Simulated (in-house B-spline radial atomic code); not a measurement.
# Ra¹³⁺: ionisation energy by several methods

Wanted: one ionisation energy, Ra¹³⁺ to configuration [Xe] 4f14 5d6, up the ladder of functionals.

The numbers are computed with in-house B-spline radial atomic code version 1 (scalar-relativistic (X2C), several functionals, spin-polarised; spherical all-electron atom at the radial basis limit), except any that are marked as measured or tabulated.

**1. Starting point**

```
element       : radium (Z = 88)
charge        : +13
electrons     : 75
configuration : [Xe] 4f14 5d7
nucleus       : Fermi, rms radius 5.721 fm
```

Outer shells as boxes (Hund's rule):

[Xe] 4f14 5d7
```
[Xe] core
4f [↑↓][↑↓][↑↓][↑↓][↑↓][↑↓][↑↓]
5d [↑↓][↑↓][↑ ][↑ ][↑ ]
```

Where spins are not typed, each open shell is filled with up spins first.

**2. PW91, a GGA**

The run's settings:

```ini
Z = 88
electrons = 75.0
configuration = [Xe] 4f14 5d7
hamiltonian = x2c
method = pw91,pw91
spin_polarised = True
nucleus = fermi
rms_radius = 5.7211
mass_number = 226
atomic_mass = 226.025408186
speed_of_light = 137.035999084
```

Main fields of the result record, rounded:

```text
{
  "status": "converged",
  "scf [iteration, energy, orbital gradient]": [
    [1, -24913.2599609, 1.58],
    [2, -24926.9498513, 0.741],
    [3, -24933.9477156, 0.151],
    [4, -24934.1441855, 0.0453],
    [5, -24934.1596657, 0.0135],
    [6, -24934.1610598, 0.00432],
    [7, -24934.1612716, 5.54e-05],
    [8, -24934.1612716, 2.97e-06],
    [9, -24934.1612716, 2.02e-07]
  ],
  "energy [hartree]": {"total": -24934.1612716, "kinetic": 29887.1624851, "nuclear": -63209.7192746, "coulomb": 8830.70764141, "xc": -442.312123575},
  "orbitals [hartree, bohr; first row names the columns]": [
    ["name", "occ", "eps", "<r>", "<r^2>", "<1/r>", "r_max"],
    ["1s up", 1.0, -3819.4111, 0.013651, 0.00026723, 129.49, 0.0077287],
    ["1s down", 1.0, -3819.411, 0.013651, 0.00026723, 129.49, 0.0077287],
    ["2s up", 1.0, -708.35187, 0.060228, 0.0043685, 30.791, 0.051447],
    ["2s down", 1.0, -708.32996, 0.060227, 0.0043685, 30.792, 0.051446],
    ["2p up", 3.0, -602.37112, 0.055612, 0.003805, 23.347, 0.042824],
    ["2p down", 3.0, -602.35277, 0.055611, 0.0038049, 23.347, 0.042824],
    ["3s up", 1.0, -181.75158, 0.15719, 0.028428, 10.935, 0.14606],
    ["3s down", 1.0, -181.7423, 0.15718, 0.028427, 10.935, 0.14606],
    ["3p up", 3.0, -151.80256, 0.15997, 0.029804, 8.9901, 0.14704],
    ["3p down", 3.0, -151.79241, 0.15996, 0.029802, 8.9902, 0.14704],
    ["3d up", 5.0, -122.20908, 0.14616, 0.024989, 8.1969, 0.12025],
    ["3d down", 5.0, -122.19265, 0.14616, 0.024989, 8.1967, 0.12026],
    ["4s up", 1.0, -50.5421, 0.34355, 0.13337, 4.5898, 0.32641],
    ["4s down", 1.0, -50.521895, 0.34357, 0.13337, 4.5889, 0.32644],
    ["4p up", 3.0, -40.658959, 0.36687, 0.15302, 3.891, 0.34539],
    ["4p down", 3.0, -40.639867, 0.36685, 0.15298, 3.8906, 0.34543],
    ["4d up", 5.0, -29.594772, 0.38348, 0.16943, 3.4609, 0.35031],
    ["4d down", 5.0, -29.572418, 0.38335, 0.16927, 3.4614, 0.35037],
    ["5s up", 1.0, -16.512547, 0.72095, 0.57994, 1.9977, 0.68572],
    ["5s down", 1.0, -16.407766, 0.71934, 0.57759, 2.0053, 0.68419],
    ["5p up", 3.0, -13.440998, 0.79886, 0.71376, 1.7065, 0.75452],
    ["5p down", 3.0, -13.321263, 0.79766, 0.71205, 1.7113, 0.75282],
    ["4f up", 7.0, -17.882492, 0.38576, 0.17508, 3.0977, 0.30746],
    ["4f down", 7.0, -17.857201, 0.38526, 0.17451, 3.1001, 0.30746],
    ["5d up", 5.0, -9.8609025, 0.91927, 0.95084, 1.4353, 0.853],
    ["5d down", 2.0, -9.7349513, 0.92016, 0.95358, 1.4354, 0.85168]
  ],
  "sum_r [bohr^k]": {"-1": 753.2428, "1": 28.00326, "2": 17.93933},
  "radius_at_0.001 [bohr]": 2.118,
  "radius_enclosing [bohr]": {"0.5": 0.292, "0.9": 0.8394, "0.99": 1.343},
  "slater [hartree]": {
    "F0(5p up,5p up)": 1.1228,
    "F2(5p up,5p up)": 0.60843,
    "F0(5p up,5p down)": 1.1236,
    "F2(5p up,5p down)": 0.60847,
    "F0(5p up,5d up)": 1.0398,
    "F2(5p up,5d up)": 0.54844,
    "G1(5p up,5d up)": 0.68272,
    "G3(5p up,5d up)": 0.43298,
    "F0(5p up,5d down)": 1.0393,
    "F2(5p up,5d down)": 0.54776,
    "F0(5p down,5p down)": 1.1245,
    "F2(5p down,5p down)": 0.60852,
    "F0(5p down,5d up)": 1.0404,
    "F2(5p down,5d up)": 0.54811,
    "F0(5p down,5d down)": 1.0399,
    "F2(5p down,5d down)": 0.54743,
    "G1(5p down,5d down)": 0.68156,
    "G3(5p down,5d down)": 0.43182,
    "F0(5d up,5d up)": 0.97616,
    "F2(5d up,5d up)": 0.523,
    "F4(5d up,5d up)": 0.35876,
    "F0(5d up,5d down)": 0.97572,
    "F2(5d up,5d down)": 0.52228,
    "F4(5d up,5d down)": 0.3581,
    "F0(5d down,5d down)": 0.97528,
    "F2(5d down,5d down)": 0.52157,
    "F4(5d down,5d down)": 0.35745
  },
  "ionisation_energy [hartree]": 10.1616697
}
```

Run time: 0.5 s. Hardware: 1 thread, shared host.

The run also solves the next ion with the same method; the record keeps the difference, ionisation_energy. radius_at_0.001 is where the density falls to 0.001 electrons per bohr³.

Radial density 4πr²n(r) and radial functions P(r) = rR(r):

```csv
r (bohr),4πr²n,5p down,5d down
0.00142,43.23,0.0109,0.0001
0.00213,64.56,0.0195,0.0002
0.00320,90.88,0.0351,0.0005
0.00480,116.8,0.0628,0.0015
0.00721,132.1,0.1102,0.0042
0.0108,127.2,0.1843,0.0117
0.0163,111.2,0.2866,0.0317
0.0244,121.0,0.3814,0.0788
0.0367,162.2,0.3779,0.1779
0.0551,159.8,0.1391,0.3364
0.0828,133.5,-0.3202,0.4746
0.124,162.0,-0.5311,0.3573
0.187,110.2,0.0738,-0.1942
0.281,108.9,0.7751,-0.6803
0.421,81.23,0.0872,-0.2186
0.633,34.48,-1.1935,0.8809
0.951,19.99,-1.1134,1.1827
1.43,2.741,-0.3201,0.5424
2.14,0.04932,-0.0251,0.0822
3.22,3.550e-05,-0.0003,0.0024
```

On the record's full grid the radial density has clear maxima near r = 0.0088, 0.045, 0.12, 0.34 bohr.

X-ray form factor of the spherical density:

```csv
sinθ/λ (1/Å),f (electrons)
0,75.000
0.1,73.703
0.2,70.100
0.3,64.925
0.4,59.070
0.6,48.045
0.8,39.636
1,33.392
1.4,24.288
1.8,18.472
2.5,13.700
4,8.049
6,4.857
```

**3. LDA (VWN5)**

The settings differ from step 2 so:

```diff
@@ -4,3 +4,3 @@
 hamiltonian = x2c
-method = pw91,pw91
+method = lda,vwn
 spin_polarised = True
```

Result record:

```text
{
  "status": "converged",
  "iterations": 9,
  "energy [hartree]": {"total": -24917.3726049, "kinetic": 29852.007251, "nuclear": -63172.8922933, "coulomb": 8828.86335351, "xc": -425.350916098},
  "orbitals [hartree, bohr; first row names the columns]": [
    ["name", "occ", "eps", "<r>"],
    ["1s up", 1.0, -3815.6692, 0.013663],
    ["1s down", 1.0, -3815.6685, 0.013663],
    ["2s up", 1.0, -707.72611, 0.060273],
    ["2s down", 1.0, -707.70468, 0.060272],
    ["2p up", 3.0, -602.16971, 0.055628],
    ["2p down", 3.0, -602.15124, 0.055628],
    ["3s up", 1.0, -181.58847, 0.15732],
    ["3s down", 1.0, -181.57673, 0.15732],
    ["3p up", 3.0, -151.75702, 0.16004],
    ["3p down", 3.0, -151.7447, 0.16004],
    ["3d up", 5.0, -122.20496, 0.1462],
    ["3d down", 5.0, -122.18792, 0.1462],
    ["4s up", 1.0, -50.474523, 0.34383],
    ["4s down", 1.0, -50.453202, 0.34382],
    ["4p up", 3.0, -40.627095, 0.36715],
    ["4p down", 3.0, -40.605584, 0.36709],
    ["4d up", 5.0, -29.589313, 0.3837],
    ["4d down", 5.0, -29.564336, 0.38354],
    ["5s up", 1.0, -16.512927, 0.72046],
    ["5s down", 1.0, -16.415296, 0.71924],
    ["5p up", 3.0, -13.438708, 0.79861],
    ["5p down", 3.0, -13.330144, 0.79772],
    ["4f up", 7.0, -17.896311, 0.3858],
    ["4f down", 7.0, -17.868771, 0.3853],
    ["5d up", 5.0, -9.8602732, 0.91947],
    ["5d down", 2.0, -9.7475024, 0.92014]
  ],
  "sum_r [bohr^k]": {"-1": 752.733, "1": 28.00904, "2": 17.94711},
  "ionisation_energy [hartree]": 10.1763491
}
```

Wall time 0.46 s (1 thread, shared host).

**4. TPSS, a meta-GGA**

The settings differ from step 3 so:

```diff
@@ -4,3 +4,3 @@
 hamiltonian = x2c
-method = lda,vwn
+method = tpss,tpss
 spin_polarised = True
```

Result record:

```text
{
  "status": "converged",
  "iterations": 8,
  "energy [hartree]": {"total": -24931.0097552, "kinetic": 29880.8818982, "nuclear": -63202.1597279, "coulomb": 8829.39548748, "xc": -439.127413015},
  "orbitals [hartree, bohr; first row names the columns]": [
    ["name", "occ", "eps", "<r>"],
    ["1s up", 1.0, -3821.087, 0.013649],
    ["1s down", 1.0, -3821.0875, 0.013649],
    ["2s up", 1.0, -708.59042, 0.060215],
    ["2s down", 1.0, -708.57037, 0.060214],
    ["2p up", 3.0, -602.4437, 0.055609],
    ["2p down", 3.0, -602.42653, 0.055608],
    ["3s up", 1.0, -181.87733, 0.15712],
    ["3s down", 1.0, -181.87078, 0.15712],
    ["3p up", 3.0, -151.85682, 0.15993],
    ["3p down", 3.0, -151.84836, 0.15992],
    ["3d up", 5.0, -122.19167, 0.14619],
    ["3d down", 5.0, -122.17488, 0.14619],
    ["4s up", 1.0, -50.629489, 0.3435],
    ["4s down", 1.0, -50.611327, 0.34357],
    ["4p up", 3.0, -40.719709, 0.36674],
    ["4p down", 3.0, -40.704431, 0.36678],
    ["4d up", 5.0, -29.610289, 0.38346],
    ["4d down", 5.0, -29.591062, 0.38337],
    ["5s up", 1.0, -16.529437, 0.72243],
    ["5s down", 1.0, -16.419082, 0.72043],
    ["5p up", 3.0, -13.462295, 0.79958],
    ["5p down", 3.0, -13.331985, 0.79817],
    ["4f up", 7.0, -17.869265, 0.38586],
    ["4f down", 7.0, -17.844394, 0.38535],
    ["5d up", 5.0, -9.8650588, 0.91844],
    ["5d down", 2.0, -9.7278332, 0.91964]
  ],
  "sum_r [bohr^k]": {"-1": 753.1405, "1": 28.00486, "2": 17.93547},
  "ionisation_energy [hartree]": 10.1526472
}
```

Wall time 0.76 s (1 thread, shared host).

Meta-GGA runs start from a PBE run whose iterations are not counted.

**5. The ladder**

| method | rung | total energy (hartree) | ΔSCF (eV) | −ε highest (eV) | ΔSCF less tabulated (eV) |
| --- | --- | --- | --- | --- | --- |
| LDA (VWN5) | LDA | -24917.3726 | 276.91 | 265.24 (5d down) | +2.91 |
| PW91 | GGA | -24934.1613 | 276.51 | 264.90 (5d down) | +2.51 |
| TPSS | meta-GGA | -24931.0098 | 276.27 | 264.71 (5d down) | +2.27 |

What this shows: Tables give 274 ± 3 eV (tabulated theoretical; NIST Atomic Spectra Database) for the ionisation energy. TPSS misses by +2.27 eV, the least, and LDA (VWN5) by +2.91 eV (1.1 %), the most. Mean absolute error by rung (exchange-only levels left out): LDA 2.91 eV, GGA 2.51 eV, meta-GGA 2.27 eV. The table's own uncertainty is as large as these misses, so the order means little. All methods miss on the same side by much the same amount, which points to something that they share. Relativistic terms that these runs lack can be as large as the gaps between close methods, so the nearest may be so by luck. Spin-orbit coupling is left out. Open shells are averaged (over orientations, and over spins where the run is restricted), while tables refer to the lowest levels. For the semilocal functionals minus the highest level recovers only 96 % of their own ΔSCF value, a mark of self-interaction.

Members of this set that are not shown: 4 used exact exchange with fractional occupations of an open shell, which is unsound here.

Cost against accuracy (CPU time on one thread of a shared host; * marks runs that also wrote radial tables):

| method | CPU time | miss (eV) |
| --- | --- | --- |
| LDA (VWN5)* | 0.46 s | +2.91 |
| PW91* | 0.5 s | +2.51 |
| TPSS | 0.76 s | +2.27 |
